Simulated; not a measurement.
# CuAu: lattice vibrations and screening, part 3 of 4

Aim: for CuAu, find the equilibrium cell, tighten the relaxation for response calculations, compute the phonons at Γ and, if it has a gap, its response to an electric field and read the electric field gradients at the nuclei.

DFT PBEsol, scalar-relativistic, plane waves, PAW. Earlier steps stand in the parts before.

**4. Tight relaxation for the response runs, with the smearing for a metal**

Response functions are second derivatives at a minimum, so forces and stress are first brought close to zero on the mesh and occupations that the response runs use.

input.yaml

```yaml
crystal:
  lattice:
    - [2.8342699317, 0.0, 0.0]
    - [0.0, 2.8342699317, 0.0]
    - [0.0, 0.0, 3.5383398782]
  atoms:
    - { symbol: Cu, position: [0.5, 0.5, 0.5] }
    - { symbol: Au, position: [0.0, 0.0, 0.0] }
basis:
  ecutwfc: 420
kpoints:
  mp_grid: { grid: [14, 14, 12] }
hamiltonian:
  xc: pbesol
scf:
  occupations: { method: fermi_dirac, width: 0.15 }
output:
  forces: true
  stress: true
  eigenvalues: true
relax:
  adjacent_minimum: "off"
  f_tol: 0.001
  max_steps: 60
  cell: { stress_tol: 0.01 }
```

Started as:

```
$ dft run input.yaml --threads 1 --pin off --max-ram 2560MiB --backend cpu --events-out ev --progress --plain --runs-dir out
```

Log:

```text
Warning: RAYON_NUM_THREADS=1 ignored (pool sized by the plan → 1); use --threads N
Engine: dft, aarch64-unknown-linux-gnu
Pseudopotentials: kind: paw
Pseudopotential: Cu, paw, valence charge 19, recommended cutoff 420 eV (normal), Cu.paw
Pseudopotential: Au, paw, valence charge 19, recommended cutoff 420 eV (normal), Au.paw
Functional definition: PBEsol
  exchange = pbesol_x
  correlation = pbesol_c
Crystal: 2 atoms, lattice volume = 28.424 Å³
Basis set: ecut = 420 eV, 543 PW (Γ), exchange–correlation on 40×40×48 points (8 copies of the dense FFT grid, shifted against one another)
Bands: 23, of which v1, the nominal top of the filled ones, is band 19 counted from 1 (18 counted from 0)
Symmetry: 16 space group operations
Space group: P4/mmm (ITA 123), of the structure as read, at distance tolerance 3.1e-5 Å
k-points: 252 of 2352
Non-local potential: Cu, projectors of the file, l = 0: 3, l = 1: 2, l = 2: 3, l = 3: 1
Non-local potential: Au, projectors of the file, l = 0: 3, l = 1: 2, l = 2: 2, l = 3: 1
PAW form: soft (Blöchl's): semilocal exchange-correlation on the pseudo side does not see the compensation charge
PAW frozen core: Cu, regenerated for the run's functional, and the local potential with it (the file was generated under x = pbe(κ = 0.804, μ = 0.2195149727645171), c = pbe(β = 0.06672455060314922))
PAW frozen core: Au, regenerated for the run's functional, and the local potential with it (the file was generated under x = pbe(κ = 0.804, μ = 0.2195149727645171), c = pbe(β = 0.06672455060314922))
PAW one-centre angular grid: Cu, 590 points (default); XC on 64 Gauss nodes
PAW one-centre angular grid: Au, 590 points (default); XC on 64 Gauss nodes
Initial density: superposition of atomic densities (neutral atoms: chi_scale 0, normalization atom), corrected by the library's trained network
Initial wavefunctions: pseudopotential atomic-orbital guess
Functional: x = pbesol(κ = 0.804, μ = 0.12345679012345678), c = pbesol(β = 0.046)
SCF iter   1: F=—  HF=-19596.015725 eV  |F-HF|=—  |Δ(HF+E_count)|=         —  Δρ=1.83e-2  dr2=5.76e-2  ethr=1.77e-3  ⟨swp⟩=4.9  Hψ=21371  notcnv=0
preconditioner: auto → Kerker (q_TF=auto, 2.864 Å⁻¹)  [metal: Δε(μ)=0.027 eV  Ē_g=10.771 eV  σ=0.150 eV  W_gap=0.05  n_scr=14 (ndim 8)  ℏωp=32.7 eV  f_vac=0.000  D(μ)=0.57/eV (n_scr^D=2)]
SCF iter   2: F=—  HF=-19596.006146 eV  |F-HF|=—  |Δ(HF+E_count)|=   9.58e-3  Δρ=3.14e-3  dr2=2.31e-3  ethr=1.52e-4  ⟨swp⟩=2.0  Hψ=9531  notcnv=0  defer=2
SCF iter   3: F=—  HF=-19596.005380 eV  |F-HF|=—  |Δ(HF+E_count)|=   7.67e-4  Δρ=2.33e-3  dr2=1.35e-3  ethr=6.09e-6  ⟨swp⟩=2.6  Hψ=10072  notcnv=0  defer=2
SCF iter   4: F=—  HF=-19596.004995 eV  |F-HF|=—  |Δ(HF+E_count)|=   3.85e-4  Δρ=3.30e-4  dr2=3.98e-5  ethr=3.55e-6  ⟨swp⟩=2.5  Hψ=7931  notcnv=0  defer=2
SCF iter   5: F=—  HF=-19596.005007 eV  |F-HF|=—  |Δ(HF+E_count)|=   1.20e-5  Δρ=1.15e-4  dr2=3.44e-6  ethr=1.05e-7  ⟨swp⟩=2.1  Hψ=7983  notcnv=0  defer=2
SCF iter   6: F=—  HF=-19596.005006 eV  |F-HF|=—  |Δ(HF+E_count)|=   7.98e-7  Δρ=3.13e-5  dr2=4.17e-7  ethr=9.05e-9  ⟨swp⟩=2.1  Hψ=10113  notcnv=0  defer=2
SCF iter   7: F=-19596.005006 eV  HF=-19596.005006 eV  |F-HF|=4.36e-8  |Δ(HF+E_count)|=   9.64e-8  Δρ=1.04e-5  dr2=5.94e-8  ethr=2.63e-10  ⟨swp⟩=4.7  Hψ=22435  notcnv=0
the search or the solves at the SCF's close seem to have found levels that the self-consistency loop had missed (the run counts 1). By its estimate they hold under 1e-12 electrons; where the run keeps them, the occupations were computed again with them
SCF 1 converged in 7 iterations: F = -19596.005006 eV  dr2 = 5.94e-8
relax step   1: F+E_penalty+E_count = -19596.00500576 eV  Δ(F+E_penalty+E_count) = +0.000e0 eV  max|allowed force component| = 1.333e-28 eV/Å  Δτ_max = 0.0000 Å  P = +0.019 GPa  Ω = 28.424 Å³  (7 SCF iters, dr2 threshold 1.00e-7 eV, accepted)
Crystal: 2 atoms, lattice volume = 28.423 Å³
Initial density: handed on by an earlier stage of this run
Initial wavefunctions: those handed on with the density
iter 1 solved again at ethr=9.14e-8 eV; its pass at ethr=3.10e-3 eV (dr2=3.47e-5 eV) is discarded
SCF iter   1: F=—  HF=-19596.005122 eV  |F-HF|=—  |Δ(HF+E_count)|=         —  Δρ=2.38e-4  dr2=1.20e-5  ethr=9.14e-8  ⟨swp⟩=2.9  Hψ=27734  notcnv=0
preconditioner: auto → Kerker (q_TF=auto, 2.864 Å⁻¹)  [metal: Δε(μ)=0.037 eV  Ē_g=10.845 eV  σ=0.150 eV  W_gap=0.06  n_scr=14 (ndim 8)  ℏωp=32.7 eV  f_vac=0.000  D(μ)=0.55/eV (n_scr^D=2)]
SCF iter   2: F=—  HF=-19596.005111 eV  |F-HF|=—  |Δ(HF+E_count)|=   1.08e-5  Δρ=1.24e-4  dr2=3.75e-6  ethr=3.15e-8  ⟨swp⟩=1.0  Hψ=5799  notcnv=0
SCF iter   3: F=—  HF=-19596.005110 eV  |F-HF|=—  |Δ(HF+E_count)|=   1.11e-6  Δρ=6.70e-5  dr2=1.09e-6  ethr=9.88e-9  ⟨swp⟩=2.1  Hψ=8793  notcnv=0
iter 4 did not close the SCF: its close was put off for the readings that it lacked (scf_convergence_deferred on its scf_iter line)
SCF iter   4: F=-19596.005110 eV  HF=-19596.005110 eV  |F-HF|=4.08e-8  |Δ(HF+E_count)|=   2.61e-7  Δρ=1.48e-5  dr2=7.23e-8  ethr=2.86e-9  ⟨swp⟩=2.0  Hψ=7421  notcnv=0
iter 5 did not close the SCF: its close was put off for the readings that it lacked (scf_convergence_deferred on its scf_iter line)
SCF iter   5: F=-19596.005110 eV  HF=-19596.005110 eV  |F-HF|=7.22e-9  |Δ(HF+E_count)|=   1.85e-8  Δρ=5.50e-6  dr2=8.25e-9  ethr=1.90e-10  ⟨swp⟩=2.2  Hψ=8491  notcnv=0
SCF iter   6: F=-19596.005110 eV  HF=-19596.005110 eV  |F-HF|=3.53e-10  |Δ(HF+E_count)|=   1.19e-9  Δρ=1.26e-6  dr2=5.84e-10  ethr=2.17e-11  ⟨swp⟩=2.0  Hψ=17613  notcnv=0
SCF 2 converged in 6 iterations: F = -19596.005110 eV  dr2 = 5.84e-10
relax step   2: F+E_penalty+E_count = -19596.00510985 eV  Δ(F+E_penalty+E_count) = -1.041e-4 eV  max|allowed force component| = 3.155e-30 eV/Å  Δτ_max = 0.0000 Å  P = +0.029 GPa  Ω = 28.423 Å³  energy of the carried Pulay correction = +2.919e-8 eV  (6 SCF iters, dr2 threshold 1.56e-7 eV, accepted)
Crystal: 2 atoms, lattice volume = 28.483 Å³
iter 1 solved again at ethr=1.05e-6 eV; its pass at ethr=3.10e-3 eV (dr2=3.99e-4 eV) is discarded
SCF iter   1: F=—  HF=-19596.005377 eV  |F-HF|=—  |Δ(HF+E_count)|=         —  Δρ=1.38e-3  dr2=3.56e-4  ethr=1.05e-6  ⟨swp⟩=2.4  Hψ=32459  notcnv=0
preconditioner: auto → Kerker (q_TF=auto, 2.863 Å⁻¹)  [metal: Δε(μ)=0.009 eV  Ē_g=10.845 eV  σ=0.150 eV  W_gap=0.02  n_scr=14 (ndim 8)  ℏωp=32.6 eV  f_vac=0.000  D(μ)=0.56/eV (n_scr^D=2)]
SCF iter   2: F=—  HF=-19596.005315 eV  |F-HF|=—  |Δ(HF+E_count)|=   6.20e-5  Δρ=6.87e-4  dr2=1.06e-4  ethr=9.38e-7  ⟨swp⟩=1.0  Hψ=5796  notcnv=0
SCF iter   3: F=—  HF=-19596.005266 eV  |F-HF|=—  |Δ(HF+E_count)|=   4.89e-5  Δρ=3.80e-4  dr2=3.38e-5  ethr=2.79e-7  ⟨swp⟩=2.3  Hψ=8936  notcnv=0
SCF iter   4: F=—  HF=-19596.005258 eV  |F-HF|=—  |Δ(HF+E_count)|=   8.42e-6  Δρ=8.29e-5  dr2=2.20e-6  ethr=8.89e-8  ⟨swp⟩=2.0  Hψ=7441  notcnv=0
SCF iter   5: F=—  HF=-19596.005257 eV  |F-HF|=—  |Δ(HF+E_count)|=   6.47e-7  Δρ=2.82e-5  dr2=1.99e-7  ethr=5.78e-9  ⟨swp⟩=2.1  Hψ=8164  notcnv=0
SCF iter   6: F=-19596.005257 eV  HF=-19596.005257 eV  |F-HF|=1.32e-8  |Δ(HF+E_count)|=   3.27e-8  Δρ=8.38e-6  dr2=2.65e-8  ethr=3.33e-10  ⟨swp⟩=4.2  Hψ=19870  notcnv=0
SCF 3 converged in 6 iterations: F = -19596.005257 eV  dr2 = 2.65e-8
relax step   3: F+E_penalty+E_count = -19596.00525721 eV  Δ(F+E_penalty+E_count) = -1.474e-4 eV  max|allowed force component| = 2.860e-30 eV/Å  Δτ_max = 0.0000 Å  P = -0.280 GPa  Ω = 28.483 Å³  energy of the carried Pulay correction = -3.029e-5 eV  (6 SCF iters, dr2 threshold 1.26e-7 eV, accepted)
[... 12 lines left out ...]
relax step   4: F+E_penalty+E_count = -19596.00515576 eV  Δ(F+E_penalty+E_count) = +1.015e-4 eV  max|allowed force component| = 3.648e-30 eV/Å  Δτ_max = 0.0000 Å  P = +0.625 GPa  Ω = 28.334 Å³  energy of the carried Pulay correction = +4.316e-5 eV  (6 SCF iters, dr2 threshold 2.00e-7 eV, rejected (line search))
[... 14 lines left out ...]
relax step   5: F+E_penalty+E_count = -19596.00532506 eV  Δ(F+E_penalty+E_count) = -6.785e-5 eV  max|allowed force component| = 6.409e-30 eV/Å  Δτ_max = 0.0000 Å  P = -0.034 GPa  Ω = 28.441 Å³  energy of the carried Pulay correction = -9.681e-6 eV  (10 SCF iters, accepted)
[... 11 lines left out ...]
relax step   6: F+E_penalty+E_count = -19596.00533575 eV  Δ(F+E_penalty+E_count) = -1.068e-5 eV  max|allowed force component| = 6.311e-30 eV/Å  Δτ_max = 0.0000 Å  P = -0.001 GPa  Ω = 28.435 Å³  energy of the carried Pulay correction = -6.264e-6 eV  (6 SCF iters, dr2 threshold 1.22e-8 eV, accepted)
Initial wavefunctions: pseudopotential atomic-orbital guess (no wavefunctions were taken with the density)
iter 1 solved again at ethr=3.79e-9 eV; its pass at ethr=3.10e-3 eV (dr2=1.44e-6 eV) is discarded
SCF iter   1: F=—  HF=-19596.005341 eV  |F-HF|=—  |Δ(HF+E_count)|=         —  Δρ=2.25e-4  dr2=3.16e-7  ethr=3.79e-9  ⟨swp⟩=4.0  Hψ=41138  notcnv=0
preconditioner: auto → Kerker (q_TF=auto, 2.863 Å⁻¹)  [metal: Δε(μ)=0.014 eV  Ē_g=10.853 eV  σ=0.150 eV  W_gap=0.02  n_scr=14 (ndim 8)  ℏωp=32.7 eV  f_vac=0.000  D(μ)=0.55/eV (n_scr^D=2)]
SCF iter   2: F=—  HF=-19596.005336 eV  |F-HF|=—  |Δ(HF+E_count)|=   5.14e-6  Δρ=1.15e-4  dr2=8.23e-8  ethr=8.30e-10  ⟨swp⟩=1.0  Hψ=5796  notcnv=0
SCF iter   3: F=—  HF=-19596.005338 eV  |F-HF|=—  |Δ(HF+E_count)|=   1.84e-6  Δρ=1.89e-6  dr2=4.89e-10  ethr=2.17e-10  ⟨swp⟩=1.0  Hψ=5796  notcnv=0
SCF iter   4: F=—  HF=-19596.005338 eV  |F-HF|=—  |Δ(HF+E_count)|=  1.38e-10  Δρ=4.63e-7  dr2=5.27e-11  ethr=1.29e-12  ⟨swp⟩=2.0  Hψ=10087  notcnv=0
SCF iter   5: F=—  HF=-19596.005338 eV  |F-HF|=—  |Δ(HF+E_count)|=  1.46e-11  Δρ=1.44e-7  dr2=9.34e-12  ethr=1.39e-13 (applied; sched 1.00e-12)  ⟨swp⟩=2.0  Hψ=8233  notcnv=0
SCF iter   6: F=—  HF=-19596.005338 eV  |F-HF|=—  |Δ(HF+E_count)|=    0.00e0  Δρ=5.03e-8  dr2=9.77e-13  ethr=2.46e-14 (applied; sched 1.00e-12)  ⟨swp⟩=2.4  Hψ=8435  notcnv=0
iter 7 did not close the SCF: its close was put off for the readings that it lacked (scf_convergence_deferred on its scf_iter line)
SCF iter   7: F=-19596.005338 eV  HF=-19596.005338 eV  |F-HF|=7.28e-12  |Δ(HF+E_count)|=  3.64e-12  Δρ=1.63e-8  dr2=9.84e-14  ethr=2.57e-15 (applied; sched 1.00e-12)  ⟨swp⟩=2.1  Hψ=8083  notcnv=0
iter 8 did not close the SCF: its close was put off for the readings that it lacked (scf_convergence_deferred on its scf_iter line)
SCF iter   8: F=-19596.005338 eV  HF=-19596.005338 eV  |F-HF|=0.00e0  |Δ(HF+E_count)|=  3.64e-12  Δρ=7.18e-9  dr2=1.89e-14  ethr=2.11e-15 (applied; sched 1.00e-12)  ⟨swp⟩=1.0  Hψ=5796  notcnv=0
iter 9 did not close the SCF: its close was put off for the readings that it lacked (scf_convergence_deferred on its scf_iter line)
SCF iter   9: F=-19596.005338 eV  HF=-19596.005338 eV  |F-HF|=7.28e-12  |Δ(HF+E_count)|=    0.00e0  Δρ=1.24e-9  dr2=2.51e-16  ethr=2.11e-15 (applied; sched 1.00e-12)  ⟨swp⟩=1.0  Hψ=5796  notcnv=0
iter 10 did not close the SCF: its close was put off for the readings that it lacked (scf_convergence_deferred on its scf_iter line)
SCF iter  10: F=-19596.005338 eV  HF=-19596.005338 eV  |F-HF|=7.28e-12  |Δ(HF+E_count)|=  3.64e-12  Δρ=3.43e-10  dr2=1.83e-17  ethr=2.11e-15 (applied; sched 1.00e-12)  ⟨swp⟩=1.0  Hψ=5796  notcnv=0
SCF iter  11: F=-19596.005338 eV  HF=-19596.005338 eV  |F-HF|=0.00e0  |Δ(HF+E_count)|=  3.64e-12  Δρ=7.41e-11  dr2=1.75e-18  ethr=1.00e-12  ⟨swp⟩=2.0  Hψ=13292  notcnv=0
SCF 7 converged in 11 iterations: F = -19596.005338 eV  dr2 = 1.75e-18
relax step   7: F+E_penalty+E_count = -19596.00533787 eV  Δ(F+E_penalty+E_count) = -2.125e-6 eV  max|allowed force component| = 3.648e-30 eV/Å  Δτ_max = 0.0000 Å  P = -0.002 GPa  Ω = 28.435 Å³  stress off target by 2.24e-3 GPa  SCF on the basis re-selected at this cell (its energy is not comparable with the rows above)  (11 SCF iters)
basis re-selected at this cell: Δ(F+E_penalty+E_count) = -2.125e-6 eV, ΔP = -0.001 GPa vs the last step (what re-selecting the basis moved, of the pressure what is left beyond the Pulay correction that the steps carried, after the strain that the cell walked since its last selection, with what the two solves' SCF thresholds leave and, on support functions, any second-order correction that the steps lacked; it is no measure of the basis error at this ecutwfc). This SCF's stress stands 2.24e-3 GPa from its target on what of the cell is left free (relax.cell.stress_tol is 1.00e-2 GPa) and its largest allowed force component is 3.65e-30 eV/Å (relax.f_tol is 1.00e-3 eV/Å): within both
SCF converged after 11 iterations
Free energy (F): -19596.005338 eV
Harris-Foulkes:  -19596.005338 eV  (|F-HF|=0.00e0)
Internal energy: -19595.963688 eV  (E = F + TS)
E sigma→0 (E₀):  -19595.984513 eV
Entropy (-TS):   -0.041650 eV (-20.825 meV/atom)
Fermi energy:    19.380564 eV
--- Per-component energies (eV) ---
  E_band       = -543.606278
  E_kinetic    = 905.066819
  E_local      = -5820.299895  (includes V_loc(G=0)·N_el)
  E_nonlocal   = 472.735811
  E_hartree    = 2554.391071
  E_xc         = -315.786123
  E_vxc        = -390.248121  (∫ρ·V_xc dr)
  E_paw        = -11195.465141  (= ΣΔE_a)
  E_vpaw       = -819.644607  (= ΣTr[D̂ρ^β])
  E_aug_tail   = 0.001574  (compensation charges beyond the density's cutoff)
  E_ewald      = -6197.123485
  E_core_change = 0.515681  (= ΣΔE_core)
  E_smearing   = -0.041650  (= −TS)
  E_closure    = 0.000000  (closes the sum)
  Σ components = -19596.005338   (vs F -19596.005338, Δ=0.00e0)
--- Forces (eV/Å), atoms counted from 1 ---
  atom   1  Cu    -0.00000000    -0.00000000     0.00000000
  atom   2  Au     0.00000000    -0.00000000     0.00000000
  max |Σ_I F_I| component: 5.32e-30 eV/Å
--- Stress (GPa, compression-positive) ---
       -0.002238       0.000000      -0.000000
        0.000000      -0.002238      -0.000000
       -0.000000      -0.000000      -0.001127
  P = ⅓ Tr σ = -0.0019 GPa (-0.019 kbar)
--- Band table (eV; the first three rows and the last of 252) ---
  k-point 0: bands = ["-92.6397", "-86.5538", "-50.1841", "-50.1663", "-50.1663", "-37.9289", "-37.8758", "-37.8758", "9.3267", "12.6641", "12.7946", "15.2026", "15.2026", "16.2342", "16.5667", "17.2706", "17.6954", "17.9219", "17.9219", "21.8821", "28.2295", "29.0060", "29.0060"]
  k-point 1: bands = ["-92.6397", "-86.5538", "-50.1842", "-50.1663", "-50.1663", "-37.9295", "-37.8758", "-37.8758", "9.4186", "12.6835", "12.8281", "15.2188", "15.2188", "16.2509", "16.5379", "17.2478", "17.6761", "17.8593", "17.8593", "21.3083", "28.9381", "29.1873", "29.1873"]
  k-point 2: bands = ["-92.6398", "-86.5538", "-50.1843", "-50.1663", "-50.1663", "-37.9311", "-37.8758", "-37.8758", "9.6874", "12.7379", "12.9222", "15.2662", "15.2662", "16.2989", "16.4578", "17.1799", "17.6211", "17.6890", "17.6890", "20.0582", "29.7122", "29.7122", "30.5874"]
  k-point 251: bands = ["-92.6376", "-86.5424", "-50.1823", "-50.1823", "-50.1817", "-38.0133", "-38.0133", "-37.9098", "12.6884", "13.4846", "13.4846", "15.7790", "16.0715", "16.0715", "16.2640", "17.2176", "17.6635", "17.6892", "24.5992", "24.9173", "24.9173", "25.4653", "26.1801"]
--- Relaxed structure (6 steps of the walk, 5 accepted, 1 SCFs on fresh bases) ---
  F+E_penalty+E_count = -19596.00533787 eV   max|allowed force component| = 3.648e-30 eV/Å   (the final SCF, on the basis selected at the relaxed cell)
  cell:  # Å, volume = 28.4348 Å³
    - [2.8202196263729284, 1.2922867491519796e-32, 2.366863425295873e-32]
    - [1.2922867491519796e-32, 2.8202196263729284, 1.1983835597672337e-32]
    - [2.957614635052208e-32, 1.496077805249955e-32, 3.5750683509828844]
  atoms:
    - { symbol: Cu, position: [0.5, 0.5, 0.5] }
    - { symbol: Au, position: [-2.898536957410316e-35, -8.274128034388953e-36, -2.5314885685381108e-36] }
```

Run time: 1.8 min. Hardware: 1 thread of Arm Neoverse N1, shared host; peak memory 0.43 GiB.

The steps of the relaxation:

| step | energy from step 1 (eV/cell) | largest force component (eV/Å) | pressure (GPa) | volume (Å³) |
| --- | --- | --- | --- | --- |
| 1 | 0.0000 | 0.0000 | 0.02 | 28.42 |
| 2 | -0.0001 | 0.0000 | 0.03 | 28.42 |
| 3 | -0.0003 | 0.0000 | -0.28 | 28.48 |
| 4 | -0.0001 | 0.0000 | 0.63 | 28.33 |
| 5 | -0.0003 | 0.0000 | -0.03 | 28.44 |
| 6 | -0.0003 | 0.0000 | 0.00 | 28.43 |
| 7 | -0.0003 | 0.0000 | 0.00 | 28.43 |

Step 1 is the start. Step 7 repeats the geometry before it on a plane-wave basis chosen anew for that cell, so its energy need not be comparable with the rows above. Step 4 was tried and not accepted.

|  | before | after | change |
| --- | --- | --- | --- |
| a (Å) | 2.834 | 2.820 | -0.5 % |
| b (Å) | 2.834 | 2.820 | -0.5 % |
| c (Å) | 3.538 | 3.575 | +1.0 % |
| volume (Å³/atom) | 14.21 | 14.22 | 0.0 % |
| shortest distance (Å) | 2.673 | 2.678 | +0.2 % |
| space group (0.01 Å) | P4/mmm | P4/mmm | same |

Forces and stress were held to the start's 16 operations: a distortion of lower symmetry was not tested.

(Part 3 of 4 ends here.)
